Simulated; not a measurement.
# H4InNO: single points with varied inputs

Aim: run H4InNO under a spread of inputs, and see what each costs and gives.

Method: the settings change from run to run; program: unnamed code, Gaussian basis.

**1. The molecule**

The geometry comes from an earlier relaxation with PBE0-D4 in a triple-zeta def2 set; it is a stationary point, not always the lowest conformer. In takes a core potential in def2 sets; no spin-orbit term is included.

SMILES `[NH2][InH][OH]`, 7 atoms, charge 0, spin multiplicity 1.

Atoms are counted from 1 here; the program's logs count them from 0.

Bond lengths: N1–In2 2.003 Å, N1–H4 1.009 Å, N1–H5 1.007 Å, In2–O3 1.990 Å, In2–H6 1.701 Å, O3–H7 0.959 Å. Angles: In2–N1–H4 117.7°, In2–N1–H5 120.9°, H4–N1–H5 110.5°, N1–In2–O3 107.5°, N1–In2–H6 129.7°, O3–In2–H6 122.6°, In2–O3–H7 113.7°.

Coordinates:

```xyz
7
charge 0, multiplicity 1
N    -1.09878    0.47184   -0.92873
In    0.28420    0.30568    0.51001
O     1.32256   -1.35419    0.15150
H    -1.32351   -0.35459   -1.46146
H    -1.92145    1.03692   -0.79194
H     0.67859    1.38011    1.76849
H     2.05839   -1.48576    0.75214
```

**2. LC-wPBE/x2c-TZVPPall**

File in.yaml:

```yaml
crystal:
  periodic: [false, false, false]
  atoms:
    - {symbol: N, position_ang: [-1.098783, 0.471839, -0.928735]}
    - {symbol: In, position_ang: [0.284198, 0.305679, 0.510005]}
    - {symbol: O, position_ang: [1.322556, -1.354188, 0.151499]}
    - {symbol: H, position_ang: [-1.323511, -0.354586, -1.461461]}
    - {symbol: H, position_ang: [-1.921445, 1.036919, -0.791943]}
    - {symbol: H, position_ang: [0.678590, 1.380110, 1.768491]}
    - {symbol: H, position_ang: [2.058395, -1.485764, 0.752145]}
basis:
  gaussian: {orbitals: x2c-TZVPPall}
hamiltonian: {xc: {name: LC-wPBE}}
```

Run with:

```
> dft run in.yaml --threads 2 --pin off --events-out ev --progress --plain --max-ram 22528MiB --backend cpu
```

The program printed:

```text
Functional definition: LC-wPBE
  name "LC-wPBE"
  cite "Vydrov & Scuseria, J. Chem. Phys. 125, 234109 (2006) doi:10.1063/1.2409292"
  cite "Heyd & Scuseria, J. Chem. Phys. 120, 7274 (2004) doi:10.1063/1.1668634"
  cite "Ernzerhof & Perdew, J. Chem. Phys. 109, 3313 (1998) doi:10.1063/1.476928"
  cite "Perdew, Burke & Ernzerhof, Phys. Rev. Lett. 77, 3865 (1996) doi:10.1103/PhysRevLett.77.3865"
  parent pbe
  parameter omega = 0.4/bohr
  exchange = pbe_x_sr(omega) + exact_x_lr(omega)
  correlation = pbe_c
1095 factors; their error is unknown
296 factors; integrals over basis functions are off by at most 5.6e-5 eV
mean field evaluation 1: about -163613.7948 eV, gradient 7.6e1 eV
mean field evaluation 2: about -163607.7329 eV, gradient 9.6e1 eV
mean field evaluation 4: about -163623.9564 eV, gradient 4.8e0 eV
mean field evaluation 8: about -163623.9942 eV, gradient 5.9e-2 eV
mean field evaluation 16: about -163623.9849 eV, gradient 4.1e-5 eV
mean field -163623.98492894 eV, -6013.0705378182 hartree, gradient 4.1e-5 eV, S^2 0.000000; 0 other end points of the search recorded, 0 dependent functions left out
reference -163623.98492895 eV, -6013.0705378184 hartree; 34, 34 occupied and 144, 144 virtual orbitals, 1095 factors
Total energy: -163623.98492895 eV, -6013.0705378184 hartree
Relativity: scalar
```

It took 2.9 s on 2 threads of AMD EPYC 7R13, shared host.

**3. BCCD(T)/def2-SVP**

Options: multiplicity 3, restricted open-shell orbitals, correlated electrons set to all.

in.yaml, as its differences from that of step 2:

```diff
@@ -11,3 +11,5 @@
 basis:
-  gaussian: {orbitals: x2c-TZVPPall}
-hamiltonian: {xc: {name: LC-wPBE}}
+  gaussian: {orbitals: def2-SVP}
+magnetization: {spin_polarized: false, initial_magnetization: 2}
+hamiltonian: {xc: {name: HF}}
+correlation: {method: bccd_t, electrons: all}
```

Launched as before.

The program printed:

```text
Functional definition: HF
  name "HF"
  cite "Fock, Z. Phys. 61, 126 (1930) doi:10.1007/BF01340294"
  parent pbe
  exchange = exact_x
  correlation = 0
819 factors; integrals over basis functions are off by at most 1.2e-3 eV
mean field evaluation 1: about -8717.9379 eV, gradient 4.2e1 eV
mean field evaluation 2: about -8717.9588 eV, gradient 4.2e1 eV
mean field evaluation 4: about -8720.9825 eV, gradient 2.6e1 eV
mean field evaluation 8: about -8723.6332 eV, gradient 1.2e0 eV
mean field evaluation 16: about -8723.6511 eV, gradient 2.8e-6 eV
mean field evaluation 32: about -8723.1485 eV, gradient 4.5e0 eV
mean field evaluation 64: about -8722.4966 eV, gradient 3.8e-1 eV
mean field evaluation 96: about -8723.6184 eV, gradient 1.8e0 eV
mean field evaluation 128: about -8722.5236 eV, gradient 7.7e-1 eV
mean field evaluation 160: about -8722.4977 eV, gradient 3.4e-1 eV
mean field evaluation 192: about -8721.2229 eV, gradient 6.5e0 eV
mean field evaluation 224: about -8722.0608 eV, gradient 3.8e-1 eV
mean field evaluation 256: about -8722.1002 eV, gradient 4.5e-1 eV
mean field evaluation 288: about -8723.3033 eV, gradient 5.6e-1 eV
mean field evaluation 320: about -8722.1028 eV, gradient 8.7e-4 eV
mean field -8723.65108504 eV, -320.5882642722 hartree, gradient 1.7e-6 eV, S^2 2.000000; 9 other end points of the search recorded, 0 dependent functions left out
mean field evaluation 352: about -8723.5519 eV, gradient 1.3e0 eV
mean field evaluation 384: about -8722.1188 eV, gradient 4.9e0 eV
determinant -8723.65108504 eV, -320.5882642722 hartree, with singles and doubles -8736.66860943 eV, -321.0666494699 hartree
determinant -8722.65159662 eV, -320.5515337502 hartree, with singles and doubles -8735.55142916 eV, -321.0255938522 hartree
determinant -8722.10277684 eV, -320.5313649952 hartree, with singles and doubles -8735.17410617 eV, -321.0117274879 hartree
determinant -8721.94545752 eV, -320.5255836167 hartree, with singles and doubles -8736.07648199 eV, -321.0448891877 hartree
reference -8723.65108504 eV, -320.5882642722 hartree; 21, 19 occupied and 53, 55 virtual orbitals, 819 factors
second order -12.04458417 eV of doubles, -0.09605855 eV of singles
cycle   1  -12.98553426 eV  change    3.2e-2 eV  update   1.2e-2
cycle   2  -12.98935547 eV  change   -3.8e-3 eV  update   5.3e-3
cycle   3  -12.98779603 eV  change    1.6e-3 eV  update   3.9e-3
cycle   4  -12.98478354 eV  change    3.0e-3 eV  update   2.9e-3
cycle   5  -12.98584932 eV  change   -1.1e-3 eV  update   2.0e-3
cycle   6  -12.98561352 eV  change    2.4e-4 eV  update   1.1e-3
cycle   7  -12.98527109 eV  change    3.4e-4 eV  update   8.2e-4
cycle   8  -12.98513585 eV  change    1.4e-4 eV  update   6.8e-4
cycle   9  -12.98526145 eV  change   -1.3e-4 eV  update   5.5e-4
cycle  10  -12.98512308 eV  change    1.4e-4 eV  update   4.2e-4
cycle  11  -12.98528237 eV  change   -1.6e-4 eV  update   2.7e-4
cycle  12  -12.98527519 eV  change    7.2e-6 eV  update   1.6e-4
cycle  13  -12.98528073 eV  change   -5.5e-6 eV  update   8.8e-5
cycle  14  -12.98527495 eV  change    5.8e-6 eV  update   4.5e-5
perturbative correction -0.35381319 eV, -0.0130023950 hartree
Total energy: -8736.99017318 eV, -321.0784667198 hartree
```

Run time: 66 s. Hardware: 2 threads of AMD EPYC 7R13, shared host; peak memory 0.94 GiB.

**4. HSE06/def2-SVP**

This run has charge +1, multiplicity 2, high accuracy.

in.yaml, as its differences from that of step 3:

```diff
@@ -12,4 +12,6 @@
   gaussian: {orbitals: def2-SVP}
-magnetization: {spin_polarized: false, initial_magnetization: 2}
-hamiltonian: {xc: {name: HF}}
-correlation: {method: bccd_t, electrons: all}
+total_charge: 1
+magnetization: {spin_polarized: true, initial_magnetization: 1}
+hamiltonian: {xc: {name: HSE06}}
+accuracy: high
+output: {forces: true}
```

The command is unchanged.

The program printed:

```text
Functional definition: HSE06
  name "HSE06"
  cite "Heyd, Scuseria & Ernzerhof, J. Chem. Phys. 118, 8207 (2003) doi:10.1063/1.1564060"
  cite "Krukau, Vydrov, Izmaylov & Scuseria, J. Chem. Phys. 125, 224106 (2006) doi:10.1063/1.2404663"
  cite "Heyd & Scuseria, J. Chem. Phys. 120, 7274 (2004) doi:10.1063/1.1668634"
  cite "Ernzerhof & Perdew, J. Chem. Phys. 109, 3313 (1998) doi:10.1063/1.476928"
  cite "Perdew, Burke & Ernzerhof, Phys. Rev. Lett. 77, 3865 (1996) doi:10.1103/PhysRevLett.77.3865"
  parent pbe
  parameter a = 0.25
  parameter omega = 0.11/bohr
  # The whole range is PBE's own exchange, as in plane waves. The composition of these papers is wPBEh.
  exchange = pbe_x - a*pbe_x_sr(omega) + a*exact_x_sr(omega)
  correlation = pbe_c
1771 factors; integrals over basis functions are off by at most 3.4e-9 eV
99 factors; integrals over basis functions are off by at most 1.3e-9 eV
mean field evaluation 1: about -8729.2416 eV, gradient 8.1e1 eV
mean field evaluation 2: about -8523.7127 eV, gradient 1.7e2 eV
mean field evaluation 4: about -8742.8852 eV, gradient 5.7e1 eV
mean field evaluation 8: about -8759.6725 eV, gradient 2.2e0 eV
mean field evaluation 16: about -8759.8178 eV, gradient 2.9e-2 eV
mean field evaluation 32: about -8759.8178 eV, gradient 1.4e-7 eV
mean field -8759.81783794 eV, -321.9173679265 hartree, gradient 2.8e-8 eV, S^2 0.768516; 5 other end points of the search recorded, 0 dependent functions left out
the calculation of the forces begins
reference -8759.81784245 eV, -321.9173680923 hartree; 20, 19 occupied and 54, 55 virtual orbitals, 1771 factors
Total energy: -8759.81784245 eV, -321.9173680923 hartree
Atom 0 at    -1.098783     0.471839    -0.928735 Å, force    -0.948346    -0.436471    -0.499144 eV/Å
Atom 1 at     0.284198     0.305679     0.510005 Å, force     2.212628     0.511375     2.194102 eV/Å
Atom 2 at     1.322556    -1.354188     0.151499 Å, force    -0.504220    -0.003576    -0.768916 eV/Å
Atom 3 at    -1.323511    -0.354586    -1.461461 Å, force    -0.218647    -0.537726    -0.922555 eV/Å
Atom 4 at    -1.921445     1.036919    -0.791943 Å, force    -0.711260     0.738421    -0.286859 eV/Å
Atom 5 at     0.678590     1.380110     1.768491 Å, force    -0.226212     0.001484    -0.147065 eV/Å
Atom 6 at     2.058395    -1.485764     0.752145 Å, force     0.396057    -0.273506     0.430437 eV/Å
Dipole moment:    -0.657092     0.248237    -0.250315 e Å
```

Run time: 8.5 s. Hardware: 2 threads of AMD EPYC 7R13, shared host; peak memory 0.39 GiB.

Largest force 3.158 eV/Å, ⟨S²⟩ 0.769.

**5. PBE-QIDH/def2-TZVPD**

Set apart from the defaults: atoms shaken by 0.08 Å, a grid of angular degree 23, a point charge of 1.00 e beside it, relativity set to none.

File in.yaml:

```yaml
crystal:
  periodic: [false, false, false]
  atoms:
    - {symbol: N, position_ang: [-1.188287, 0.396663, -0.916351]}
    - {symbol: In, position_ang: [0.302815, 0.375443, 0.416084]}
    - {symbol: O, position_ang: [1.438030, -1.401162, 0.210869]}
    - {symbol: H, position_ang: [-1.275348, -0.418290, -1.483817]}
    - {symbol: H, position_ang: [-1.898340, 1.013600, -0.922317]}
    - {symbol: H, position_ang: [0.624595, 1.411287, 1.874631]}
    - {symbol: H, position_ang: [1.979520, -1.581862, 0.898320]}
basis:
  gaussian: {orbitals: def2-TZVPD, final_grid: {core_spheres: 8, valence_spheres: 7, degree: 23}, point_charges: [{charge: 1.00, position_ang: [6.444, 0.714, 0.992]}]}
hamiltonian: {xc: {name: PBE-QIDH}, pseudopotentials: {relativity: none}}
```

The command is unchanged.

The program printed:

```text
Functional definition: PBE-QIDH
  name "PBE-QIDH"
  cite "Brémond, Sancho-García, Pérez-Jiménez & Adamo, J. Chem. Phys. 141, 031101 (2014) doi:10.1063/1.4890314"
  cite "Perdew, Burke & Ernzerhof, Phys. Rev. Lett. 77, 3865 (1996) doi:10.1103/PhysRevLett.77.3865"
  parameter a = 3^(-1/3)
  parameter c = 1/3
  exchange = (1 - a)*pbe_x + a*exact_x
  correlation = (1 - c)*pbe_c + c*(mp2_os + mp2_ss)
1306 factors; integrals over basis functions are off by at most 1.4e-3 eV
mean field evaluation 1: about -8751.4664 eV, gradient 6.8e1 eV
mean field evaluation 2: about -8751.4874 eV, gradient 6.8e1 eV
mean field evaluation 4: about -8759.8481 eV, gradient 6.2e0 eV
mean field evaluation 8: about -8759.9333 eV, gradient 5.3e-1 eV
mean field evaluation 16: about -8759.9341 eV, gradient 1.9e-4 eV
mean field -8759.93407804 eV, -321.9216396713 hartree, gradient 5.7e-6 eV, S^2 0.000000; 0 other end points of the search recorded, 0 dependent functions left out
6 core orbitals not correlated: weight in the atoms' cores, before any rotation towards them, 1.000 or more for the frozen orbitals, at most 0.000 for the correlated occupied ones
reference -8759.93409734 eV, -321.9216403806 hartree; 14, 14 occupied and 149, 149 virtual orbitals, 1306 factors
second order -22.83175290 eV of doubles, -0.00000000 eV of singles
Total energy: -8767.54468164 eV, -322.2013241950 hartree
```

It took 3.6 s on 2 threads of AMD EPYC 7R13, shared host; peak memory 0.43 GiB.

**6. B97M-V/x2c-TZVPPall**

Set apart from the defaults: multiplicity 3, restricted open-shell orbitals, high accuracy, the search for lower states set to off.

File in.yaml:

```yaml
crystal:
  periodic: [false, false, false]
  atoms:
    - {symbol: N, position_ang: [-1.098783, 0.471839, -0.928735]}
    - {symbol: In, position_ang: [0.284198, 0.305679, 0.510005]}
    - {symbol: O, position_ang: [1.322556, -1.354188, 0.151499]}
    - {symbol: H, position_ang: [-1.323511, -0.354586, -1.461461]}
    - {symbol: H, position_ang: [-1.921445, 1.036919, -0.791943]}
    - {symbol: H, position_ang: [0.678590, 1.380110, 1.768491]}
    - {symbol: H, position_ang: [2.058395, -1.485764, 0.752145]}
basis:
  gaussian: {orbitals: x2c-TZVPPall}
magnetization: {spin_polarized: false, initial_magnetization: 2}
hamiltonian: {xc: {name: B97M-V}}
accuracy: high
scf: {lower_state_search: off}
```

Same command.

The program printed:

```text
Functional definition: B97M-V
  name "B97M-V"
  cite "Mardirossian & Head-Gordon, J. Chem. Phys. 142, 074111 (2015) doi:10.1063/1.4907719"
  cite "Becke, J. Chem. Phys. 107, 8554 (1997) doi:10.1063/1.475007"
  cite "Vydrov & Van Voorhis, J. Chem. Phys. 133, 244103 (2010) doi:10.1063/1.3521275"
  # Of w^i u^j: cxij and so on, Table III.
  parameter cx00 = 1.000
  parameter cx01 = 1.308
  parameter cx02 = 1.901
  parameter cx10 = 0.416
  parameter cx11 = 3.070
  parameter css00 = 1.000
  parameter css02 = -1.855
  parameter css10 = -5.668
  parameter css32 = -20.497
  parameter css42 = -20.364
  parameter cos00 = 1.000
  parameter cos01 = 1.573
  parameter cos03 = -6.298
  parameter cos10 = 2.535
  parameter cos32 = -6.427
  parameter b = 6.0
  parameter c = 0.01
  gx(w, u) = cx00 + cx01*u + cx02*u^2 + (cx10 + cx11*u)*w
  gss(w, u) = css00 + css02*u^2 + css10*w + (css32*w^3 + css42*w^4)*u^2
  gos(w, u) = cos00 + cos01*u + cos03*u^3 + cos10*w + cos32*w^3*u^2
  exchange = spin_sum(e_x_unif_s*gx(b97_w, b97_u_x))
  correlation = spin_sum(e_c_pw_mod_same_spin*gss(b97_w, b97_u_same))
      + integral(e_c_pw_mod_opposite_spin*gos(b97_w_opposite, b97_u_opposite)) + vv10(b, c)
these checks for a lower state are left out or cut short: stability, starts, cluster_reference, orbital_swaps, neighbouring_geometries, increment
3200 factors; integrals over basis functions are off by at most 3.9e-8 eV
mean field evaluation 1: about -163584.8097 eV, gradient 9.4e1 eV
mean field evaluation 2: about -163584.8096 eV, gradient 9.4e1 eV
mean field evaluation 4: about -163596.0843 eV, gradient 5.4e1 eV
mean field evaluation 8: about -163603.9259 eV, gradient 1.7e1 eV
mean field evaluation 16: about -163604.8718 eV, gradient 3.0e-1 eV
mean field -163604.87963132 eV, -6012.3684310808 hartree, gradient 2.9e-8 eV, S^2 2.000000; 0 other end points of the search recorded, 0 dependent functions left out
reference -163604.87963786 eV, -6012.3684313210 hartree; 35, 33 occupied and 143, 145 virtual orbitals, 3200 factors
Total energy: -163604.87963786 eV, -6012.3684313210 hartree
Relativity: scalar
Checks for a lower state left out: stability, starts, cluster_reference, orbital_swaps, neighbouring_geometries, increment
```

Run time: 39 s. Hardware: 2 threads of AMD EPYC 7R13, shared host; peak memory 0.74 GiB.

**7. PBEsol/ANO-RCC-VTZP**

Set apart from the defaults: multiplicity 3, a grid of angular degree 47, relativity set to none.

in.yaml, as its differences from that of step 6:

```diff
@@ -11,6 +11,4 @@
 basis:
-  gaussian: {orbitals: x2c-TZVPPall}
-magnetization: {spin_polarized: false, initial_magnetization: 2}
-hamiltonian: {xc: {name: B97M-V}}
-accuracy: high
-scf: {lower_state_search: off}
+  gaussian: {orbitals: ANO-RCC-VTZP, final_grid: {core_spheres: 20, valence_spheres: 16, degree: 47}}
+magnetization: {spin_polarized: true, initial_magnetization: 2}
+hamiltonian: {xc: {name: PBEsol}, pseudopotentials: {relativity: none}}
```

The command is unchanged.

The program printed:

```text
Functional definition: PBEsol
  name "PBEsol"
  cite "Perdew et al., Phys. Rev. Lett. 100, 136406 (2008) doi:10.1103/PhysRevLett.100.136406"
  cite "Perdew, Burke & Ernzerhof, Phys. Rev. Lett. 77, 3865 (1996) doi:10.1103/PhysRevLett.77.3865"
  parent pbesol
  exchange = pbesol_x
  correlation = pbesol_c
1303 factors; their error is unknown
mean field evaluation 1: about -155624.8507 eV, gradient 7.6e1 eV
mean field evaluation 2: about -155377.0639 eV, gradient 2.0e2 eV
mean field evaluation 4: about -155621.0155 eV, gradient 7.4e1 eV
mean field evaluation 8: about -155646.3864 eV, gradient 1.6e1 eV
mean field evaluation 16: about -155648.4438 eV, gradient 5.1e-2 eV
mean field evaluation 32: about -155648.4160 eV, gradient 4.5e-4 eV
mean field evaluation 64: about -155648.3794 eV, gradient 2.4e0 eV
mean field evaluation 96: about -155648.3926 eV, gradient 1.9e0 eV
mean field -155648.41597952 eV, -5719.9737849619 hartree, gradient 6.9e-6 eV, S^2 2.003891; 8 other end points of the search recorded, 0 dependent functions left out
reference -155648.41606546 eV, -5719.9737881198 hartree; 35, 33 occupied and 149, 151 virtual orbitals, 1303 factors
WARN: the results are in doubt because the basis set is contracted for relativity, which is off
Total energy: -155648.41606546 eV, -5719.9737881198 hartree
In doubt: the basis set is contracted for relativity, which is off
```

Run time: 30 s. Hardware: 2 threads of AMD EPYC 7R13, shared host; peak memory 0.6 GiB.

⟨S²⟩ 2.004. The log holds a warning on this run.

**8. B3LYP/def2-mTZVPP**

in.yaml, as its differences from that of step 7:

```diff
@@ -11,4 +11,4 @@
 basis:
-  gaussian: {orbitals: ANO-RCC-VTZP, final_grid: {core_spheres: 20, valence_spheres: 16, degree: 47}}
-magnetization: {spin_polarized: true, initial_magnetization: 2}
-hamiltonian: {xc: {name: PBEsol}, pseudopotentials: {relativity: none}}
+  gaussian: {orbitals: def2-mTZVPP}
+hamiltonian: {xc: {name: B3LYP}}
+output: {forces: true}
```

The command is unchanged.

The program printed:

```text
Functional definition: B3LYP
  name "B3LYP"
  cite "Stephens, Devlin, Chabalowski & Frisch, J. Phys. Chem. 98, 11623 (1994) doi:10.1021/j100096a001"
  cite "Becke, Phys. Rev. A 38, 3098 (1988) doi:10.1103/PhysRevA.38.3098"
  cite "Lee, Yang & Parr, Phys. Rev. B 37, 785 (1988) doi:10.1103/PhysRevB.37.785"
  cite "Vosko, Wilk & Nusair, Can. J. Phys. 58, 1200 (1980) doi:10.1139/p80-159"
  parameter a0 = 0.2
  parameter ax = 0.72
  parameter ac = 0.81
  exchange = (1 - a0 - ax)*slater_x + ax*b88_x + a0*exact_x
  correlation = (1 - ac)*vwn_rpa_c + ac*lyp_c
1060 factors; integrals over basis functions are off by at most 1.1e-3 eV
mean field evaluation 1: about -8765.1914 eV, gradient 9.0e1 eV
mean field evaluation 2: about -8690.6072 eV, gradient 1.9e2 eV
mean field evaluation 4: about -8779.1090 eV, gradient 1.8e1 eV
mean field evaluation 8: about -8779.7798 eV, gradient 5.9e-1 eV
mean field evaluation 16: about -8779.7806 eV, gradient 4.2e-5 eV
mean field -8779.78055610 eV, -322.6509842875 hartree, gradient 4.3e-5 eV, S^2 0.000000; 0 other end points of the search recorded, 0 dependent functions left out
the calculation of the forces begins
reference -8779.78082475 eV, -322.6509941605 hartree; 20, 20 occupied and 84, 84 virtual orbitals, 1060 factors
Total energy: -8779.78082475 eV, -322.6509941605 hartree
Atom 0 at    -1.098783     0.471839    -0.928735 Å, force    -0.231735     0.079877    -0.327560 eV/Å
Atom 1 at     0.284198     0.305679     0.510005 Å, force     0.017742     0.381336     0.422416 eV/Å
Atom 2 at     1.322556    -1.354188     0.151499 Å, force     0.180356    -0.435806    -0.191401 eV/Å
Atom 3 at    -1.323511    -0.354586    -1.461461 Å, force    -0.052783    -0.054671    -0.050279 eV/Å
Atom 4 at    -1.921445     1.036919    -0.791943 Å, force    -0.086310     0.029991    -0.005564 eV/Å
Atom 5 at     0.678590     1.380110     1.768491 Å, force     0.013862     0.067623     0.055549 eV/Å
Atom 6 at     2.058395    -1.485764     0.752145 Å, force     0.158868    -0.068350     0.096839 eV/Å
Dipole moment:    -0.143732     0.237319     0.298332 e Å
```

Run time: 2.3 s. Hardware: 2 threads of AMD EPYC 7R13, shared host.

Largest force 0.569 eV/Å, dipole 1.96 D.

(Part 1 of 2 ends here.)
